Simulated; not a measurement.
# BiPbIO2: lattice vibrations and screening, part 2 of 3

Aim: for BiPbIO2, find the equilibrium cell, tighten the relaxation for response calculations, compute its response and compute the phonons at Γ and, if it has a gap, its response to an electric field.

DFT PBE+D3(BJ), scalar-relativistic, plane waves, PAW. Earlier steps stand in the parts before.

### Step 4. A stricter relaxation

The response runs start from a cell at rest, found with their own mesh and filling of the bands.

The input, input.yaml:

```yaml
crystal:
  lattice:
    - [-2.0000217457, 2.0000217457, 6.8209730988]
    - [2.0000217457, -2.0000217457, 6.8209730988]
    - [2.0000217457, 2.0000217457, -6.8209730988]
  atoms:
    - { symbol: Bi, position: [0.3346869738, 0.3346869738, 0.0] }
    - { symbol: Pb, position: [0.6584794405, 0.6584794405, 0.0] }
    - { symbol: I, position: [0.9938514176, 0.9938514176, 0.0] }
    - { symbol: O, position: [0.756490584, 0.256490584, 0.5] }
    - { symbol: O, position: [0.256490584, 0.756490584, 0.5] }
basis:
  ecutwfc: 240.0
kpoints:
  mp_grid: { grid: [10, 10, 10] }
hamiltonian:
  xc: pbe
  dispersion: d3bj
scf:
  occupations: { method: fixed }
output:
  forces: true
  stress: true
  eigenvalues: true
relax:
  adjacent_minimum: "off"
  f_tol: 0.001
  max_steps: 60
  cell: { stress_tol: 0.01 }
```

The run is started by

```
$ dft run input.yaml --threads 1 --pin off --max-ram 2560MiB --backend cpu --events-out ev --progress --plain --runs-dir out
```

The program printed:

```text
Warning: basis.ecutwfc = 240 eV is below the records' recommended 420 eV, and the density's cutoff is lower with it unless basis.ecutrho_ratio is high enough to keep the records' density cutoff: compare with a run at a higher cutoff
Warning: RAYON_NUM_THREADS=1 ignored (pool sized by the plan → 1); use --threads N
basis.fft_grid_basis auto: the FFT boxes are laid along the combinations [[1, 0, 1], [0, 1, 1], [0, 0, 1]] of the cell's own vectors, 4.000, 4.000 and 7.384 Å long. The dense box has 24×24×40 points. Along the cell's own vectors, as sized, it would have 40×40×40, 2.78 times as many. Of the 8 symmetry operations that the crystal satisfies within crystal.symmetry.tolerance (time reversal apart; of a slab, those that keep its plane) the dense box along the cell's own vectors carries 8, and the one as laid loses 6 of those. basis.fft_grid_basis: typed keeps the cell's own vectors: state it where this run's energies or levels are differenced outside the engine with another run's, or held beside a run that keeps those vectors.
Engine: dft, aarch64-unknown-linux-gnu
Pseudopotentials: kind: paw
Pseudopotential: Bi, paw, valence charge 15, recommended cutoff 420 eV (normal), Bi.paw
Pseudopotential: Pb, paw, valence charge 14, recommended cutoff 420 eV (normal), Pb.paw
Pseudopotential: I, paw, valence charge 17, recommended cutoff 420 eV (normal), I.paw
Pseudopotential: O, paw, valence charge 6, recommended cutoff 420 eV (normal), O.paw
Functional definition: PBE
  parameter kappa = 0.804
  parameter beta = 0.06672455060314922
  exchange = pbe_x(kappa = kappa, mu = beta*pi^2/3)
  correlation = pbe_c(beta = beta)
Crystal: 5 atoms, lattice volume = 109.138 Å³
Basis set: ecut = 240 eV, 909 PW (Γ), FFT grids on a1+a3, a2+a3, a3, exchange–correlation on 48×48×80 points (8 copies of the dense FFT grid, shifted against one another)
Bands: 35, of which v1, the nominal top of the filled ones, is band 29 counted from 1 (28 counted from 0)
Symmetry: 8 space group operations
Space group: I4mm (ITA 107), of the structure as read, at distance tolerance 4.8e-5 Å
k-points: 102 of 1000 (time reversal used)
Non-local potential: Bi, projectors of the file, l = 0: 2, l = 1: 2, l = 2: 2, l = 3: 2
Non-local potential: Pb, projectors of the file, l = 0: 2, l = 1: 2, l = 2: 2, l = 3: 2
Non-local potential: I, projectors of the file, l = 0: 2, l = 1: 2, l = 2: 2, l = 3: 2
Non-local potential: O, projectors of the file, l = 0: 2, l = 1: 2, l = 2: 1
PAW form: soft (Blöchl's): semilocal exchange-correlation on the pseudo side does not see the compensation charge
PAW one-centre angular grid: Bi, 590 points (default); XC on 64 Gauss nodes
PAW one-centre angular grid: Pb, 590 points (default); XC on 64 Gauss nodes
PAW one-centre angular grid: I, 590 points (default); XC on 64 Gauss nodes
PAW one-centre angular grid: O, 110 points (default); XC on 64 Gauss nodes
Initial density: superposition of atomic densities (neutral atoms: chi_scale 0, normalization atom), corrected by the library's trained network
Initial wavefunctions: pseudopotential atomic-orbital guess
Functional: x = pbe(κ = 0.804, μ = 0.2195149727645171), c = pbe(β = 0.06672455060314922)
SCF iter   1: F=—  HF=-32944.123128 eV  |F-HF|=—  |Δ(HF+E_count)|=         —  Δρ=4.41e-2  dr2=8.58e-1  ethr=1.77e-3  ⟨swp⟩=5.1  Hψ=12082  notcnv=0  defer=387
preconditioner: auto → Resta (q_TF=auto, 2.455 Å⁻¹)  ε∞=3.3  [insulator: Δε(μ)=1.637 eV  Ē_g=16.146 eV  n_scr=32 (ndim 8)  ℏωp=24.6 eV  f_vac=0.008  ε∞_Penn≈3.3]
SCF iter   2: F=—  HF=-32943.928358 eV  |F-HF|=—  |Δ(HF+E_count)|=   1.95e-1  Δρ=1.72e-2  dr2=2.61e-1  ethr=1.48e-3  ⟨swp⟩=2.0  Hψ=6564  notcnv=0  defer=375
SCF iter   3: F=—  HF=-32943.896273 eV  |F-HF|=—  |Δ(HF+E_count)|=   3.21e-2  Δρ=9.37e-3  dr2=2.06e-2  ethr=4.50e-4  ⟨swp⟩=2.0  Hψ=4503  notcnv=0  defer=405
SCF iter   4: F=—  HF=-32943.898334 eV  |F-HF|=—  |Δ(HF+E_count)|=   2.06e-3  Δρ=2.26e-3  dr2=1.25e-3  ethr=3.55e-5  ⟨swp⟩=2.2  Hψ=6523  notcnv=0  defer=408
SCF iter   5: F=—  HF=-32943.898832 eV  |F-HF|=—  |Δ(HF+E_count)|=   4.98e-4  Δρ=2.85e-4  dr2=2.58e-5  ethr=2.15e-6  ⟨swp⟩=2.0  Hψ=4906  notcnv=0  defer=408
SCF iter   6: F=—  HF=-32943.898836 eV  |F-HF|=—  |Δ(HF+E_count)|=   4.20e-6  Δρ=3.94e-5  dr2=1.29e-6  ethr=4.45e-8  ⟨swp⟩=2.0  Hψ=5083  notcnv=0  defer=387
SCF iter   7: F=-32943.898838 eV  HF=-32943.898838 eV  |F-HF|=4.69e-8  |Δ(HF+E_count)|=   1.16e-6  Δρ=8.58e-6  dr2=9.32e-8  ethr=1.72e-10  ⟨swp⟩=11.9  Hψ=19906  notcnv=0
SCF 1 converged in 7 iterations: F = -32943.898838 eV  dr2 = 9.32e-8
relax step   1: F+E_penalty+E_count = -32943.89883758 eV  Δ(F+E_penalty+E_count) = +0.000e0 eV  max|allowed force component| = 4.155e-4 eV/Å  Δτ_max = 0.0000 Å  P = -0.011 GPa  Ω = 109.138 Å³  (7 SCF iters, dr2 threshold 1.00e-7 eV, accepted)
[... from here on, the SCF cycles and remarks between the steps are left out, and one step in 2 is shown ...]
relax step   2: F+E_penalty+E_count = -32943.91650327 eV  Δ(F+E_penalty+E_count) = -1.767e-2 eV  max|allowed force component| = 3.045e-3 eV/Å  Δτ_max = 0.0003 Å  P = +0.125 GPa  Ω = 109.099 Å³  energy of the carried Pulay correction = +1.775e-2 eV  (5 SCF iters, dr2 threshold 5.37e-9 eV, rejected (line search))
relax step   4: F+E_penalty+E_count = -32943.89973510 eV  Δ(F+E_penalty+E_count) = +2.366e-4 eV  max|allowed force component| = 2.816e-4 eV/Å  Δτ_max = 0.0000 Å  P = -0.012 GPa  Ω = 109.136 Å³  stress off target by 4.52e-2 GPa  SCF on the basis re-selected at this cell (its energy is not comparable with the rows above)  (6 SCF iters)
relax step   6: F+E_penalty+E_count = -32943.89667120 eV  Δ(F+E_penalty+E_count) = +4.919e-3 eV  max|allowed force component| = 4.602e-4 eV/Å  Δτ_max = 0.0000 Å  P = -0.007 GPa  Ω = 109.131 Å³  stress off target by 3.37e-2 GPa  SCF on the basis re-selected at this cell (its energy is not comparable with the rows above)  (7 SCF iters)
relax step   8: F+E_penalty+E_count = -32943.89844231 eV  Δ(F+E_penalty+E_count) = -8.115e-4 eV  max|allowed force component| = 5.466e-4 eV/Å  Δτ_max = 0.0000 Å  P = -0.010 GPa  Ω = 109.129 Å³  stress off target by 3.85e-2 GPa  SCF on the basis re-selected at this cell (its energy is not comparable with the rows above)  (6 SCF iters)
relax step  10: F+E_penalty+E_count = -32943.89764271 eV  Δ(F+E_penalty+E_count) = +3.046e-3 eV  max|allowed force component| = 7.211e-4 eV/Å  Δτ_max = 0.0000 Å  P = -0.007 GPa  Ω = 109.124 Å³  stress off target by 3.62e-2 GPa  SCF on the basis re-selected at this cell (its energy is not comparable with the rows above)  (6 SCF iters)
relax step  12: F+E_penalty+E_count = -32943.90037730 eV  Δ(F+E_penalty+E_count) = -1.562e-3 eV  max|allowed force component| = 3.612e-4 eV/Å  Δτ_max = 0.0000 Å  P = -0.011 GPa  Ω = 109.122 Å³  stress off target by 3.78e-2 GPa  SCF on the basis re-selected at this cell (its energy is not comparable with the rows above)  (6 SCF iters)
relax step  14: F+E_penalty+E_count = -32943.90208978 eV  Δ(F+E_penalty+E_count) = +1.604e-3 eV  max|allowed force component| = 3.638e-5 eV/Å  Δτ_max = 0.0002 Å  P = +0.002 GPa  Ω = 109.118 Å³  energy of the carried Pulay correction = +1.711e-3 eV  (4 SCF iters, dr2 threshold 1.03e-9 eV, accepted)
relax step  16: F+E_penalty+E_count = -32943.90107510 eV  Δ(F+E_penalty+E_count) = -1.479e-3 eV  max|allowed force component| = 1.104e-4 eV/Å  Δτ_max = 0.0003 Å  P = -0.003 GPa  Ω = 109.115 Å³  energy of the carried Pulay correction = +1.478e-3 eV  (4 SCF iters, dr2 threshold 2.88e-9 eV, accepted)
relax step  18: F+E_penalty+E_count = -32943.90557131 eV  Δ(F+E_penalty+E_count) = -2.390e-3 eV  max|allowed force component| = 5.957e-4 eV/Å  Δτ_max = 0.0001 Å  P = +0.003 GPa  Ω = 109.109 Å³  energy of the carried Pulay correction = +2.389e-3 eV  (3 SCF iters, dr2 threshold 3.79e-9 eV, accepted)
relax step  20: F+E_penalty+E_count = -32943.90211581 eV  Δ(F+E_penalty+E_count) = -1.619e-3 eV  max|allowed force component| = 1.750e-4 eV/Å  Δτ_max = 0.0001 Å  P = -0.004 GPa  Ω = 109.106 Å³  energy of the carried Pulay correction = +1.618e-3 eV  (4 SCF iters, dr2 threshold 2.71e-9 eV, accepted)
relax step  22: F+E_penalty+E_count = -32943.89434081 eV  Δ(F+E_penalty+E_count) = -5.551e-5 eV  max|allowed force component| = 1.403e-3 eV/Å  Δτ_max = 0.0000 Å  P = -0.001 GPa  Ω = 109.106 Å³  energy of the carried Pulay correction = +5.522e-5 eV  (4 SCF iters, dr2 threshold 5.48e-10 eV, accepted)
relax step  24: F+E_penalty+E_count = -32943.89390946 eV  Δ(F+E_penalty+E_count) = +8.432e-4 eV  max|allowed force component| = 4.341e-4 eV/Å  Δτ_max = 0.0000 Å  P = -0.003 GPa  Ω = 109.105 Å³  stress off target by 1.56e-2 GPa  SCF on the basis re-selected at this cell (its energy is not comparable with the rows above)  (6 SCF iters)
relax step  26: F+E_penalty+E_count = -32943.89324869 eV  Δ(F+E_penalty+E_count) = +1.669e-3 eV  max|allowed force component| = 5.567e-4 eV/Å  Δτ_max = 0.0001 Å  P = -0.011 GPa  Ω = 109.106 Å³  energy of the carried Pulay correction = -6.609e-4 eV  (4 SCF iters, dr2 threshold 5.75e-10 eV, accepted)
relax step  28: F+E_penalty+E_count = -32943.89501609 eV  Δ(F+E_penalty+E_count) = +7.276e-12 eV  max|allowed force component| = 1.957e-4 eV/Å  Δτ_max = 0.0000 Å  P = -0.004 GPa  Ω = 109.102 Å³  stress off target by 1.85e-2 GPa  SCF on the basis re-selected at this cell (its energy is not comparable with the rows above)  (8 SCF iters)
relax step  30: F+E_penalty+E_count = -32943.89550117 eV  Δ(F+E_penalty+E_count) = -1.382e-10 eV  max|allowed force component| = 1.172e-4 eV/Å  Δτ_max = 0.0000 Å  P = -0.004 GPa  Ω = 109.101 Å³  stress off target by 1.99e-2 GPa  SCF on the basis re-selected at this cell (its energy is not comparable with the rows above)  (7 SCF iters)
relax step  32: F+E_penalty+E_count = -32943.89688265 eV  Δ(F+E_penalty+E_count) = -7.027e-4 eV  max|allowed force component| = 1.091e-4 eV/Å  Δτ_max = 0.0000 Å  P = -0.006 GPa  Ω = 109.100 Å³  stress off target by 2.20e-2 GPa  SCF on the basis re-selected at this cell (its energy is not comparable with the rows above)  (6 SCF iters)
relax step  34: F+E_penalty+E_count = -32943.89504274 eV  Δ(F+E_penalty+E_count) = +2.668e-3 eV  max|allowed force component| = 7.759e-4 eV/Å  Δτ_max = 0.0000 Å  P = -0.004 GPa  Ω = 109.098 Å³  stress off target by 1.81e-2 GPa  SCF on the basis re-selected at this cell (its energy is not comparable with the rows above)  (6 SCF iters)
relax step  36: F+E_penalty+E_count = -32943.89513512 eV  Δ(F+E_penalty+E_count) = +5.167e-4 eV  max|allowed force component| = 3.925e-4 eV/Å  Δτ_max = 0.0000 Å  P = -0.004 GPa  Ω = 109.097 Å³  stress off target by 1.49e-2 GPa  SCF on the basis re-selected at this cell (its energy is not comparable with the rows above)  (7 SCF iters)
relax step  38: F+E_penalty+E_count = -32943.89367338 eV  Δ(F+E_penalty+E_count) = +2.206e-3 eV  max|allowed force component| = 3.953e-4 eV/Å  Δτ_max = 0.0000 Å  P = -0.003 GPa  Ω = 109.095 Å³  stress off target by 1.22e-2 GPa  SCF on the basis re-selected at this cell (its energy is not comparable with the rows above)  (6 SCF iters)
relax step  40: F+E_penalty+E_count = -32943.89350315 eV  Δ(F+E_penalty+E_count) = +7.413e-4 eV  max|allowed force component| = 5.268e-4 eV/Å  Δτ_max = 0.0000 Å  P = -0.003 GPa  Ω = 109.094 Å³  stress off target by 1.12e-2 GPa  SCF on the basis re-selected at this cell (its energy is not comparable with the rows above)  (6 SCF iters)
relax step  42: F+E_penalty+E_count = -32943.89405366 eV  Δ(F+E_penalty+E_count) = -1.965e-10 eV  max|allowed force component| = 1.269e-4 eV/Å  Δτ_max = 0.0000 Å  P = -0.003 GPa  Ω = 109.093 Å³  stress off target by 1.27e-2 GPa  SCF on the basis re-selected at this cell (its energy is not comparable with the rows above)  (6 SCF iters)
relax step  44: F+E_penalty+E_count = -32943.89317109 eV  Δ(F+E_penalty+E_count) = +1.658e-3 eV  max|allowed force component| = 1.398e-4 eV/Å  Δτ_max = 0.0000 Å  P = -0.002 GPa  Ω = 109.091 Å³  stress off target by 1.15e-2 GPa  SCF on the basis re-selected at this cell (its energy is not comparable with the rows above)  (6 SCF iters)
relax step  46: F+E_penalty+E_count = -32943.89286355 eV  Δ(F+E_penalty+E_count) = +8.035e-4 eV  max|allowed force component| = 2.128e-4 eV/Å  Δτ_max = 0.0000 Å  P = -0.001 GPa  Ω = 109.090 Å³  stress off target by 1.10e-2 GPa  SCF on the basis re-selected at this cell (its energy is not comparable with the rows above)  (6 SCF iters)
relax step  48: F+E_penalty+E_count = -32943.89452831 eV  Δ(F+E_penalty+E_count) = -1.463e-3 eV  max|allowed force component| = 1.980e-4 eV/Å  Δτ_max = 0.0000 Å  P = -0.003 GPa  Ω = 109.089 Å³  stress off target by 1.10e-2 GPa  SCF on the basis re-selected at this cell (its energy is not comparable with the rows above)  (6 SCF iters)
relax step  50: F+E_penalty+E_count = -32943.89435554 eV  Δ(F+E_penalty+E_count) = +1.257e-3 eV  max|allowed force component| = 6.298e-4 eV/Å  Δτ_max = 0.0000 Å  P = -0.003 GPa  Ω = 109.087 Å³  stress off target by 8.54e-3 GPa  SCF on the basis re-selected at this cell (its energy is not comparable with the rows above)  (6 SCF iters)
[... 1 line left out ...]
SCF converged after 6 iterations
Free energy (F): -32943.894356 eV
Harris-Foulkes:  -32943.894356 eV  (|F-HF|=7.28e-12)
Internal energy: -32943.894356 eV  (E = F + TS)
E sigma→0 (E₀):  -32943.894356 eV
Fermi energy:    8.880481 eV
--- Per-component energies (eV) ---
  E_band       = -474.129538
  E_kinetic    = 1169.721968
  E_local      = -5015.081983  (includes V_loc(G=0)·N_el)
  E_nonlocal   = 880.460989
  E_hartree    = 2096.719125
  E_xc         = -659.740033
  E_vxc        = -608.510999  (∫ρ·V_xc dr)
  E_paw        = -26185.351593  (= ΣΔE_a)
  E_vpaw       = -1094.178078  (= ΣTr[D̂ρ^β])
  E_aug_tail   = 0.020303  (compensation charges beyond the density's cutoff)
  E_ewald      = -5229.139282
  E_disp       = -1.503851  (pairwise vdW)
  E_smearing   = -0.000000  (= −TS)
  E_closure    = -0.000000  (closes the sum)
  Σ components = -32943.894356   (vs F -32943.894356, Δ=0.00e0)
--- Forces (eV/Å), atoms counted from 1 ---
  atom   1  Bi    -0.00000000     0.00000000     0.00063008
  atom   2  Pb    -0.00000000     0.00000000    -0.00037118
  atom   3  I     -0.00000000     0.00000000    -0.00005025
  atom   4  O      0.00000000    -0.00000000    -0.00010359
  atom   5  O     -0.00000000     0.00000000    -0.00010359
  max |Σ_I F_I| component: 1.47e-6 eV/Å
--- Stress (GPa, compression-positive) ---
        0.000359      -0.000000       0.000000
       -0.000000       0.000359      -0.000000
        0.000000      -0.000000      -0.008537
  P = ⅓ Tr σ = -0.0026 GPa (-0.026 kbar)
--- Band table (eV; the first three rows and the last of 102) ---
[... 4 lines left out ...]
--- Relaxed structure (28 steps of the walk, 27 accepted, 22 SCFs on fresh bases) ---
  F+E_penalty+E_count = -32943.89435554 eV   max|allowed force component| = 6.298e-4 eV/Å   (the final SCF, on the basis selected at the relaxed cell)
  cell:  # Å, volume = 109.0868 Å³
    - [-2.000641988901247, 2.000641988901247, 6.813552668471904]
    - [2.000641988901247, -2.000641988901247, 6.813552668471904]
    - [2.000641988901247, 2.000641988901247, -6.813552668471904]
  atoms:
    - { symbol: Bi, position: [0.3346743259256189, 0.3346743259256189, 1.690279472369063e-32] }
    - { symbol: Pb, position: [0.6583777370439058, 0.6583777370439058, 4.0783472879396493e-32] }
    - { symbol: I, position: [0.9939950637819683, 0.9939950637819683, 5.611336107943026e-32] }
    - { symbol: O, position: [0.7564759365742537, 0.25647593657425377, 0.5] }
    - { symbol: O, position: [0.25647593657425377, 0.7564759365742537, 0.5] }
```

Wall time 12 min (1 thread of Arm Neoverse V2, shared host); peak memory 0.43 GiB.

Relaxation path:

```
step  E - E(step 1) (eV/cell)  largest force component (eV/Å)  pressure (GPa)  volume (Å³)
   1                   0.0000                          0.0004           -0.01       109.14
   2                  -0.0177                          0.0030            0.13       109.10
   3                  -0.0011                          0.0004            0.00       109.14
   4                  -0.0009                          0.0003           -0.01       109.14
   5                  -0.0028                          0.0005            0.00       109.13
   6                   0.0022                          0.0005           -0.01       109.13
   7                   0.0012                          0.0004            0.00       109.13
   8                   0.0004                          0.0005           -0.01       109.13
   9                  -0.0019                          0.0003            0.01       109.12
  10                   0.0012                          0.0007           -0.01       109.12
  11                   0.0000                          0.0001            0.00       109.12
  12                  -0.0015                          0.0004           -0.01       109.12
  13                  -0.0049                          0.0014            0.02       109.11
  14                  -0.0033                          0.0000            0.00       109.12
  15                  -0.0008                          0.0003           -0.01       109.12
  16                  -0.0022                          0.0001            0.00       109.11
  17                  -0.0043                          0.0007           -0.02       109.11
  18                  -0.0067                          0.0006            0.00       109.11
  19                  -0.0017                          0.0005           -0.01       109.11
  20                  -0.0033                          0.0002            0.00       109.11
  21                   0.0046                          0.0016            0.00       109.11
  22                   0.0045                          0.0014            0.00       109.11
  23                   0.0041                          0.0005            0.00       109.10
  24                   0.0049                          0.0004            0.00       109.10
  25                   0.0039                          0.0011            0.01       109.10
  26                   0.0056                          0.0006           -0.01       109.11
  27                   0.0038                          0.0002            0.01       109.10
  28                   0.0038                          0.0002            0.00       109.10
  29                   0.0033                          0.0001            0.00       109.10
  30                   0.0033                          0.0001            0.00       109.10
  31                   0.0027                          0.0001            0.00       109.10
  32                   0.0020                          0.0001           -0.01       109.10
  33                   0.0011                          0.0000            0.00       109.10
  34                   0.0038                          0.0008            0.00       109.10
  35                   0.0032                          0.0005            0.00       109.10
  36                   0.0037                          0.0004            0.00       109.10
  37                   0.0030                          0.0005            0.00       109.09
  38                   0.0052                          0.0004            0.00       109.09
  39                   0.0046                          0.0002            0.00       109.09
  40                   0.0053                          0.0005            0.00       109.09
  41                   0.0048                          0.0001            0.00       109.09
  42                   0.0048                          0.0001            0.00       109.09
  43                   0.0040                          0.0001            0.00       109.09
  44                   0.0057                          0.0001            0.00       109.09
  45                   0.0052                          0.0000            0.00       109.09
  46                   0.0060                          0.0002            0.00       109.09
  47                   0.0058                          0.0001            0.00       109.09
  48                   0.0043                          0.0002            0.00       109.09
  49                   0.0032                          0.0005            0.01       109.09
  50                   0.0045                          0.0006            0.00       109.09
```

Step 1 is the start. Steps 4, 6, 8, 10, 12, 15, 17, 19 and more each repeat the geometry before them on a plane-wave basis chosen anew, so the energy can jump there without any move. Step 2 was tried and not accepted. The walk judges its steps with a correction for the finite basis (Pulay term) that this column leaves out, so accepted steps can climb here and lower ones be refused. The cutoff lies under the recommended one, as the log warns, so the cell and pressures carry a basis error.

Lengths and angles in the start's conventional setting:

|  | before | after | change |
| --- | --- | --- | --- |
| a (Å) | 4.000 | 4.001 | 0.0 % |
| b (Å) | 4.000 | 4.001 | 0.0 % |
| c (Å) | 13.642 | 13.627 | -0.1 % |
| volume (Å³/atom) | 21.83 | 21.82 | 0.0 % |
| shortest distance (Å) | 2.267 | 2.267 | 0.0 % |
| space group (0.01 Å) | I4mm | I4mm | same |

Forces and stress were held to the start's 8 operations: a distortion of lower symmetry was not tested.

(Continued in part 3 of 3.)
